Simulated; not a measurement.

What does C₂H₉GaGeO do in its first 10 fs at constant energy, with the temperature set to 700 K?

Program: an electronic-structure code, Gaussian basis. Level of theory: r2SCAN/6-31G* with D3(BJ) dispersion. These are calculated values, not measurements.

## Step 1: The geometry

The structure was relaxed beforehand with PBE0-D4 in a triple-zeta def2 set.

SMILES `[CH3][Ga]([CH3])[O][GeH3]`, 14 atoms, charge 0, spin multiplicity 1.

Atoms are counted from 1 here; the program's logs count them from 0.

Bond lengths: C1–Ga2 1.965 Å, C1–H6 1.091 Å, C1–H7 1.093 Å, C1–H8 1.093 Å, Ga2–C3 1.957 Å, Ga2–O4 1.798 Å, C3–H9 1.093 Å, C3–H10 1.093 Å, C3–H11 1.090 Å, O4–Ge5 1.762 Å, Ge5–H12 1.540 Å, Ge5–H13 1.541 Å, Ge5–H14 1.545 Å. Angles: Ga2–C1–H6 111.9°, Ga2–C1–H7 110.3°, Ga2–C1–H8 110.2°, H6–C1–H7 108.6°, H6–C1–H8 108.6°, H7–C1–H8 107.2°, C1–Ga2–C3 130.5°, C1–Ga2–O4 116.5°, C3–Ga2–O4 113.0°, Ga2–C3–H9 110.5°, Ga2–C3–H10 110.8°, Ga2–C3–H11 110.3°, H9–C3–H10 107.3°, H9–C3–H11 108.8°, H10–C3–H11 109.0°, Ga2–O4–Ge5 132.5°, O4–Ge5–H12 108.0°, O4–Ge5–H13 108.7° and more.

## Step 2: The run

Contents of in.yaml:

```yaml
crystal:
  periodic: [false, false, false]
  atoms:
    - {symbol: C, position_ang: [-1.489087, 1.177496, 0.304492]}
    - {symbol: Ga, position_ang: [0.173876, 0.183707, 0.630618]}
    - {symbol: C, position_ang: [1.339112, 0.134881, 2.202660]}
    - {symbol: O, position_ang: [0.757223, -0.865122, -0.707631]}
    - {symbol: Ge, position_ang: [0.125383, -1.204861, -2.316482]}
    - {symbol: H, position_ang: [-1.769425, 1.792642, 1.160600]}
    - {symbol: H, position_ang: [-1.377559, 1.825495, -0.568341]}
    - {symbol: H, position_ang: [-2.306788, 0.484874, 0.090540]}
    - {symbol: H, position_ang: [1.758620, 1.124563, 2.400048]}
    - {symbol: H, position_ang: [0.778980, -0.163723, 3.091989]}
    - {symbol: H, position_ang: [2.156709, -0.568631, 2.045118]}
    - {symbol: H, position_ang: [0.079473, -2.733125, -2.497263]}
    - {symbol: H, position_ang: [1.067484, -0.573198, -3.359537]}
    - {symbol: H, position_ang: [-1.294012, -0.614976, -2.476801]}
basis:
  gaussian: {orbitals: "6-31G*"}
hamiltonian: {xc: {name: r2SCAN}, dispersion: d3bj}
md: {timestep: 0.5 fs, n_steps: 20, ensemble: nve, temperature: 700, initial_velocities: maxwell_boltzmann, seed: 429}
```

Run with:

```console
> dft run in.yaml --threads 4 --pin off --events-out ev --progress --plain --max-ram 10444MiB
```

The program printed:

```text
Warning: the engine holds no damping parameters fitted to this dispersion correction and functional, so the run takes those fitted to r2scan beside the three-body term, which d3bj leaves out (hamiltonian.dispersion, under Limitations)
Functional definition: r2SCAN
  name "r2SCAN"
  cite "Furness, Kaplan, Ning, Perdew & Sun, J. Phys. Chem. Lett. 11, 8208 (2020) doi:10.1021/acs.jpclett.0c02405"
  cite "Furness, Kaplan, Ning, Perdew & Sun, J. Phys. Chem. Lett. 11, 9248 (2020) doi:10.1021/acs.jpclett.0c03077"
  parent r2scan
  parameter k0 = 0.174
  parameter k1 = 0.065
  parameter a1 = 4.9479
  exchange = r2scan_x(k0 = k0, k1 = k1, a1 = a1)
  correlation = r2scan_c
1628 factors; their error is unknown
mean field evaluation 1: about -113131.4339 eV, gradient 8.8e1 eV
mean field evaluation 2: about -113074.1057 eV, gradient 1.8e2 eV
mean field evaluation 4: about -113146.7582 eV, gradient 7.0e0 eV
mean field evaluation 8: about -113146.8531 eV, gradient 2.0e-1 eV
mean field evaluation 16: about -113146.7980 eV, gradient 1.0e-3 eV
mean field -113146.79803363 eV, -4158.0681340817 hartree, gradient 6.3e-6 eV, S^2 0.000000; 0 other end points of the search recorded, 0 dependent functions left out
the calculation of the forces begins
reference -113146.79805104 eV, -4158.0681347215 hartree; 46, 46 occupied and 87, 87 virtual orbitals, 1628 factors
md step     0: t =     0.00 fs  T =   700.0 K  F+E_penalty+E_count = -113146.87825235 eV  E_kin = 1.085784 eV  conserved = -113145.79246836 eV  (30 SCF iters)
these checks for a lower state are left out or cut short: starts, cluster_reference, orbital_swaps, neighbouring_geometries, increment
1628 factors; their error is unknown
mean field -113146.77757195 eV, -4158.0673821289 hartree, gradient 1.2e-5 eV, S^2 0.000000; 0 other end points of the search recorded, 0 dependent functions left out
the calculation of the forces begins
reference -113146.77758937 eV, -4158.0673827690 hartree; 46, 46 occupied and 87, 87 virtual orbitals, 1628 factors
md step     1: t =     0.50 fs  T =   687.1 K  F+E_penalty+E_count = -113146.85773311 eV  E_kin = 1.065847 eV  conserved = -113145.79188626 eV  (32 SCF iters)
these checks for a lower state are left out or cut short: starts, cluster_reference, orbital_swaps, neighbouring_geometries, increment
1628 factors; their error is unknown
mean field evaluation 32: about -113146.7214 eV, gradient 8.8e-4 eV
mean field -113146.72135201 eV, -4158.0653160842 hartree, gradient 1.2e-5 eV, S^2 0.000000; 0 other end points of the search recorded, 0 dependent functions left out
the calculation of the forces begins
reference -113146.72136944 eV, -4158.0653167247 hartree; 46, 46 occupied and 87, 87 virtual orbitals, 1628 factors
md step     2: t =     1.00 fs  T =   651.5 K  F+E_penalty+E_count = -113146.80145679 eV  E_kin = 1.010615 eV  conserved = -113145.79084188 eV  (32 SCF iters)
these checks for a lower state are left out or cut short: starts, cluster_reference, orbital_swaps, neighbouring_geometries, increment
1628 factors; their error is unknown
mean field -113146.64490849 eV, -4158.0625068366 hartree, gradient 1.2e-5 eV, S^2 0.000000; 0 other end points of the search recorded, 0 dependent functions left out
the calculation of the forces begins
reference -113146.64492593 eV, -4158.0625074773 hartree; 46, 46 occupied and 87, 87 virtual orbitals, 1628 factors
md step     3: t =     1.50 fs  T =   603.0 K  F+E_penalty+E_count = -113146.72495836 eV  E_kin = 0.935255 eV  conserved = -113145.78970313 eV  (32 SCF iters)
these checks for a lower state are left out or cut short: starts, cluster_reference, orbital_swaps, neighbouring_geometries, increment
1628 factors; their error is unknown
mean field -113146.56566905 eV, -4158.0595948407 hartree, gradient 1.2e-5 eV, S^2 0.000000; 0 other end points of the search recorded, 0 dependent functions left out
the calculation of the forces begins
reference -113146.56568649 eV, -4158.0595954816 hartree; 46, 46 occupied and 87, 87 virtual orbitals, 1628 factors
md step     4: t =     2.00 fs  T =   552.4 K  F+E_penalty+E_count = -113146.64566480 eV  E_kin = 0.856889 eV  conserved = -113145.78877586 eV  (32 SCF iters)
these checks for a lower state are left out or cut short: starts, cluster_reference, orbital_swaps, neighbouring_geometries, increment
1628 factors; their error is unknown
mean field -113146.49808545 eV, -4158.0571111894 hartree, gradient 1.2e-5 eV, S^2 0.000000; 0 other end points of the search recorded, 0 dependent functions left out
the calculation of the forces begins
reference -113146.49810290 eV, -4158.0571118305 hartree; 46, 46 occupied and 87, 87 virtual orbitals, 1628 factors
md step     5: t =     2.50 fs  T =   509.2 K  F+E_penalty+E_count = -113146.57802635 eV  E_kin = 0.789783 eV  conserved = -113145.78824322 eV  (32 SCF iters)
these checks for a lower state are left out or cut short: starts, cluster_reference, orbital_swaps, neighbouring_geometries, increment
1628 factors; their error is unknown
mean field -113146.45064551 eV, -4158.0553678037 hartree, gradient 1.2e-5 eV, S^2 0.000000; 0 other end points of the search recorded, 0 dependent functions left out
the calculation of the forces begins
reference -113146.45066295 eV, -4158.0553684447 hartree; 46, 46 occupied and 87, 87 virtual orbitals, 1628 factors
md step     6: t =     3.00 fs  T =   478.6 K  F+E_penalty+E_count = -113146.53052925 eV  E_kin = 0.742389 eV  conserved = -113145.78814069 eV  (32 SCF iters)
these checks for a lower state are left out or cut short: starts, cluster_reference, orbital_swaps, neighbouring_geometries, increment
1628 factors; their error is unknown
mean field evaluation 64: about -113146.4785 eV, gradient 2.3e-3 eV
mean field -113146.42515624 eV, -4158.0544310905 hartree, gradient 1.2e-5 eV, S^2 0.000000; 0 other end points of the search recorded, 0 dependent functions left out
the calculation of the forces begins
reference -113146.42517369 eV, -4158.0544317315 hartree; 46, 46 occupied and 87, 87 virtual orbitals, 1628 factors
md step     7: t =     3.50 fs  T =   462.0 K  F+E_penalty+E_count = -113146.50498020 eV  E_kin = 0.716593 eV  conserved = -113145.78838715 eV  (32 SCF iters)
these checks for a lower state are left out or cut short: starts, cluster_reference, orbital_swaps, neighbouring_geometries, increment
1628 factors; their error is unknown
mean field -113146.41786302 eV, -4158.0541630692 hartree, gradient 1.2e-5 eV, S^2 0.000000; 0 other end points of the search recorded, 0 dependent functions left out
the calculation of the forces begins
reference -113146.41788045 eV, -4158.0541637100 hartree; 46, 46 occupied and 87, 87 virtual orbitals, 1628 factors
md step     8: t =     4.00 fs  T =   456.9 K  F+E_penalty+E_count = -113146.49762621 eV  E_kin = 0.708770 eV  conserved = -113145.78885636 eV  (32 SCF iters)
these checks for a lower state are left out or cut short: starts, cluster_reference, orbital_swaps, neighbouring_geometries, increment
1628 factors; their error is unknown
mean field -113146.42138057 eV, -4158.0542923369 hartree, gradient 1.2e-5 eV, S^2 0.000000; 0 other end points of the search recorded, 0 dependent functions left out
the calculation of the forces begins
reference -113146.42139800 eV, -4158.0542929774 hartree; 46, 46 occupied and 87, 87 virtual orbitals, 1628 factors
md step     9: t =     4.50 fs  T =   458.8 K  F+E_penalty+E_count = -113146.50108531 eV  E_kin = 0.711648 eV  conserved = -113145.78943685 eV  (32 SCF iters)
these checks for a lower state are left out or cut short: starts, cluster_reference, orbital_swaps, neighbouring_geometries, increment
1628 factors; their error is unknown
mean field -113146.42652764 eV, -4158.0544814883 hartree, gradient 1.2e-5 eV, S^2 0.000000; 0 other end points of the search recorded, 0 dependent functions left out
the calculation of the forces begins
reference -113146.42654506 eV, -4158.0544821284 hartree; 46, 46 occupied and 87, 87 virtual orbitals, 1628 factors
md step    10: t =     5.00 fs  T =   461.7 K  F+E_penalty+E_count = -113146.50617970 eV  E_kin = 0.716135 eV  conserved = -113145.79004476 eV  (31 SCF iters)
these checks for a lower state are left out or cut short: starts, cluster_reference, orbital_swaps, neighbouring_geometries, increment
1628 factors; their error is unknown
mean field evaluation 96: about -113146.4238 eV, gradient 1.2e-5 eV
mean field -113146.42383233 eV, -4158.0543824375 hartree, gradient 1.2e-5 eV, S^2 0.000000; 0 other end points of the search recorded, 0 dependent functions left out
the calculation of the forces begins
reference -113146.42384973 eV, -4158.0543830771 hartree; 46, 46 occupied and 87, 87 virtual orbitals, 1628 factors
md step    11: t =     5.50 fs  T =   459.6 K  F+E_penalty+E_count = -113146.50343982 eV  E_kin = 0.712849 eV  conserved = -113145.79059033 eV  (32 SCF iters)
these checks for a lower state are left out or cut short: starts, cluster_reference, orbital_swaps, neighbouring_geometries, increment
1628 factors; their error is unknown
mean field -113146.40516247 eV, -4158.0536963329 hartree, gradient 1.2e-5 eV, S^2 0.000000; 0 other end points of the search recorded, 0 dependent functions left out
the calculation of the forces begins
reference -113146.40517986 eV, -4158.0536969720 hartree; 46, 46 occupied and 87, 87 virtual orbitals, 1628 factors
md step    12: t =     6.00 fs  T =   447.3 K  F+E_penalty+E_count = -113146.48473409 eV  E_kin = 0.693806 eV  conserved = -113145.79092816 eV  (32 SCF iters)
these checks for a lower state are left out or cut short: starts, cluster_reference, orbital_swaps, neighbouring_geometries, increment
1628 factors; their error is unknown
mean field -113146.36609222 eV, -4158.0522605275 hartree, gradient 1.2e-5 eV, S^2 0.000000; 0 other end points of the search recorded, 0 dependent functions left out
the calculation of the forces begins
reference -113146.36610960 eV, -4158.0522611662 hartree; 46, 46 occupied and 87, 87 virtual orbitals, 1628 factors
md step    13: t =     6.50 fs  T =   422.1 K  F+E_penalty+E_count = -113146.44563567 eV  E_kin = 0.654779 eV  conserved = -113145.79085640 eV  (32 SCF iters)
these checks for a lower state are left out or cut short: starts, cluster_reference, orbital_swaps, neighbouring_geometries, increment
1628 factors; their error is unknown
mean field -113146.30889971 eV, -4158.0501587416 hartree, gradient 1.2e-5 eV, S^2 0.000000; 0 other end points of the search recorded, 0 dependent functions left out
the calculation of the forces begins
reference -113146.30891708 eV, -4158.0501593799 hartree; 46, 46 occupied and 87, 87 virtual orbitals, 1628 factors
md step    14: t =     7.00 fs  T =   385.7 K  F+E_penalty+E_count = -113146.38842057 eV  E_kin = 0.598204 eV  conserved = -113145.79021640 eV  (32 SCF iters)
these checks for a lower state are left out or cut short: starts, cluster_reference, orbital_swaps, neighbouring_geometries, increment
1628 factors; their error is unknown
mean field -113146.24461459 eV, -4158.0477963069 hartree, gradient 1.2e-5 eV, S^2 0.000000; 0 other end points of the search recorded, 0 dependent functions left out
the calculation of the forces begins
reference -113146.24463195 eV, -4158.0477969449 hartree; 46, 46 occupied and 87, 87 virtual orbitals, 1628 factors
md step    15: t =     7.50 fs  T =   344.9 K  F+E_penalty+E_count = -113146.32411587 eV  E_kin = 0.535026 eV  conserved = -113145.78909025 eV  (32 SCF iters)
these checks for a lower state are left out or cut short: starts, cluster_reference, orbital_swaps, neighbouring_geometries, increment
1628 factors; their error is unknown
mean field evaluation 128: about -113146.1912 eV, gradient 2.5e-1 eV
mean field -113146.19126672 eV, -4158.0458358089 hartree, gradient 1.3e-5 eV, S^2 0.000000; 0 other end points of the search recorded, 0 dependent functions left out
the calculation of the forces begins
reference -113146.19128408 eV, -4158.0458364468 hartree; 46, 46 occupied and 87, 87 virtual orbitals, 1628 factors
md step    16: t =     8.00 fs  T =   311.3 K  F+E_penalty+E_count = -113146.27074902 eV  E_kin = 0.482807 eV  conserved = -113145.78794196 eV  (32 SCF iters)
these checks for a lower state are left out or cut short: starts, cluster_reference, orbital_swaps, neighbouring_geometries, increment
1628 factors; their error is unknown
mean field -113146.16660388 eV, -4158.0449294663 hartree, gradient 1.3e-5 eV, S^2 0.000000; 0 other end points of the search recorded, 0 dependent functions left out
the calculation of the forces begins
reference -113146.16662124 eV, -4158.0449301042 hartree; 46, 46 occupied and 87, 87 virtual orbitals, 1628 factors
md step    17: t =     8.50 fs  T =   295.7 K  F+E_penalty+E_count = -113146.24606590 eV  E_kin = 0.458621 eV  conserved = -113145.78744445 eV  (32 SCF iters)
these checks for a lower state are left out or cut short: starts, cluster_reference, orbital_swaps, neighbouring_geometries, increment
1628 factors; their error is unknown
mean field -113146.17813230 eV, -4158.0453531278 hartree, gradient 1.3e-5 eV, S^2 0.000000; 0 other end points of the search recorded, 0 dependent functions left out
the calculation of the forces begins
reference -113146.17814965 eV, -4158.0453537656 hartree; 46, 46 occupied and 87, 87 virtual orbitals, 1628 factors
1628 factors; their error is unknown
mean field evaluation 160: about -113146.1781 eV, gradient 5.5e-2 eV
mean field -113146.17813230 eV, -4158.0453531278 hartree, gradient 1.3e-5 eV, S^2 0.000000; 1 other end points of the search recorded, 0 dependent functions left out
the calculation of the forces begins
reference -113146.17814965 eV, -4158.0453537656 hartree; 46, 46 occupied and 87, 87 virtual orbitals, 1628 factors
md step    18: t =     9.00 fs  T =   302.7 K  F+E_penalty+E_count = -113146.25757157 eV  E_kin = 0.469594 eV  conserved = -113145.78797740 eV  (30 SCF iters)
these checks for a lower state are left out or cut short: starts, cluster_reference, orbital_swaps, neighbouring_geometries, increment
1628 factors; their error is unknown
mean field -113146.21765050 eV, -4158.0468053951 hartree, gradient 1.3e-5 eV, S^2 0.000000; 0 other end points of the search recorded, 0 dependent functions left out
the calculation of the forces begins
reference -113146.21766786 eV, -4158.0468060331 hartree; 46, 46 occupied and 87, 87 virtual orbitals, 1628 factors
md step    19: t =     9.50 fs  T =   327.4 K  F+E_penalty+E_count = -113146.29706412 eV  E_kin = 0.507790 eV  conserved = -113145.78927444 eV  (32 SCF iters)
these checks for a lower state are left out or cut short: starts, cluster_reference, orbital_swaps, neighbouring_geometries, increment
1628 factors; their error is unknown
mean field -113146.26518322 eV, -4158.0485521903 hartree, gradient 1.3e-5 eV, S^2 0.000000; 0 other end points of the search recorded, 0 dependent functions left out
the calculation of the forces begins
reference -113146.26520059 eV, -4158.0485528285 hartree; 46, 46 occupied and 87, 87 virtual orbitals, 1628 factors
1628 factors; their error is unknown
mean field evaluation 192: about -113146.2651 eV, gradient 2.2e-1 eV
mean field -113146.26518322 eV, -4158.0485521903 hartree, gradient 1.4e-5 eV, S^2 0.000000; 1 other end points of the search recorded, 0 dependent functions left out
the calculation of the forces begins
reference -113146.26520059 eV, -4158.0485528285 hartree; 46, 46 occupied and 87, 87 virtual orbitals, 1628 factors
md step    20: t =    10.00 fs  T =   357.1 K  F+E_penalty+E_count = -113146.34456832 eV  E_kin = 0.553939 eV  conserved = -113145.79062962 eV  (30 SCF iters)
Total energy: -113146.34458568 eV, -4158.0514701770 hartree
Atom 0 at    -1.463195     1.235231     0.307916 Å, force     0.047984    -0.267822     0.642463 eV/Å
Atom 1 at     0.159927     0.174211     0.638625 Å, force    -0.063541     0.646325     1.156774 eV/Å
Atom 2 at     1.329973     0.144321     2.298674 Å, force    -0.168582     1.181502    -1.260836 eV/Å
Atom 3 at     0.799908    -0.763529    -0.718393 Å, force     0.236596    -1.136285    -0.938429 eV/Å
Atom 4 at     0.118982    -1.228715    -2.345881 Å, force     0.212412     0.332209     1.213763 eV/Å
Atom 5 at    -1.554067     1.934858     1.149689 Å, force    -0.046269     0.185000    -0.245715 eV/Å
Atom 6 at    -1.480315     1.751716    -0.656586 Å, force    -0.087659    -0.056188     0.073733 eV/Å
Atom 7 at    -2.307474     0.537581     0.407017 Å, force    -0.094655     0.129481    -0.293996 eV/Å
Atom 8 at     1.866431     1.101717     2.441057 Å, force    -0.348088    -0.070511    -0.203666 eV/Å
Atom 9 at     1.020650    -0.174280     3.265839 Å, force    -0.992653    -0.258596     0.814343 eV/Å
Atom 10 at     2.070913    -0.545485     2.004198 Å, force     1.302625    -1.087980    -0.425199 eV/Å
Atom 11 at     0.260850    -2.748656    -2.729228 Å, force    -0.204701     0.320737     0.433245 eV/Å
Atom 12 at     1.171137    -0.538937    -3.241566 Å, force    -0.500585     0.245673    -0.360333 eV/Å
Atom 13 at    -1.405727    -0.781924    -2.203707 Å, force     0.707115    -0.163544    -0.606149 eV/Å
Dipole moment:    -0.226061     0.070631    -0.023245 e Å
```

Wall time 83 s (4 threads of Arm Neoverse V1, shared host).

## Step 3: The trajectory

Step by step, with energies from the first frame:

```csv
time (fs),T (K),potential (meV),conserved (meV),C3–H11 (Å)
0.0,700,0.0,0.00,1.090
0.5,687,20.5,0.58,1.116
1.0,652,76.8,1.63,1.140
1.5,603,153.3,2.76,1.160
2.0,552,232.6,3.69,1.176
2.5,509,300.2,4.22,1.187
3.0,479,347.7,4.33,1.192
3.5,462,373.3,4.08,1.190
4.0,457,380.6,3.61,1.183
4.5,459,377.2,3.03,1.170
5.0,462,372.1,2.42,1.152
5.5,460,374.8,1.88,1.130
6.0,447,393.5,1.54,1.107
6.5,422,432.6,1.61,1.082
7.0,386,489.8,2.25,1.060
7.5,345,554.1,3.38,1.041
8.0,311,607.5,4.53,1.028
8.5,296,632.2,5.02,1.023
9.0,303,620.7,4.49,1.026
9.5,327,581.2,3.19,1.037
10.0,357,533.7,1.84,1.054
```

Positions (Å) and forces (eV/Å) at 10.0 fs:

```xyz
14

C    -1.463    1.235    0.308    0.048   -0.268    0.642
Ga    0.160    0.174    0.639   -0.064    0.646    1.157
C     1.330    0.144    2.299   -0.169    1.182   -1.261
O     0.800   -0.764   -0.718    0.237   -1.136   -0.938
Ge    0.119   -1.229   -2.346    0.212    0.332    1.214
H    -1.554    1.935    1.150   -0.046    0.185   -0.246
H    -1.480    1.752   -0.657   -0.088   -0.056    0.074
H    -2.307    0.538    0.407   -0.095    0.129   -0.294
H     1.866    1.102    2.441   -0.348   -0.071   -0.204
H     1.021   -0.174    3.266   -0.993   -0.259    0.814
H     2.071   -0.545    2.004    1.303   -1.088   -0.425
H     0.261   -2.749   -2.729   -0.205    0.321    0.433
H     1.171   -0.539   -3.242   -0.501    0.246   -0.360
H    -1.406   -0.782   -2.204    0.707   -0.164   -0.606
```

## Step 4: Results

| quantity | value |
| --- | --- |
| length | 20 steps of 0.5 fs |
| temperature, first and last frame | 700, 357 K |
| temperature, second half | mean 374 K, from 296 to 462 K |
| swing of the potential | 632 meV |
| largest change of the conserved energy | 5.02 meV |
| range of C3–H11 | 1.023 to 1.192 Å |

**Reading.** From 700 K at the start the temperature swings between 296 and 700 K: with 14 atoms it has no steady value yet; starting near a minimum, about half of the kinetic energy flows into the potential. The conserved energy moves by 5.02 meV, 0.8 % of the potential's swing, so the step is short enough for this stretch. C3–H11 swings most, by 0.17 Å; no bond breaks. A run of 10 fs gives no averages.
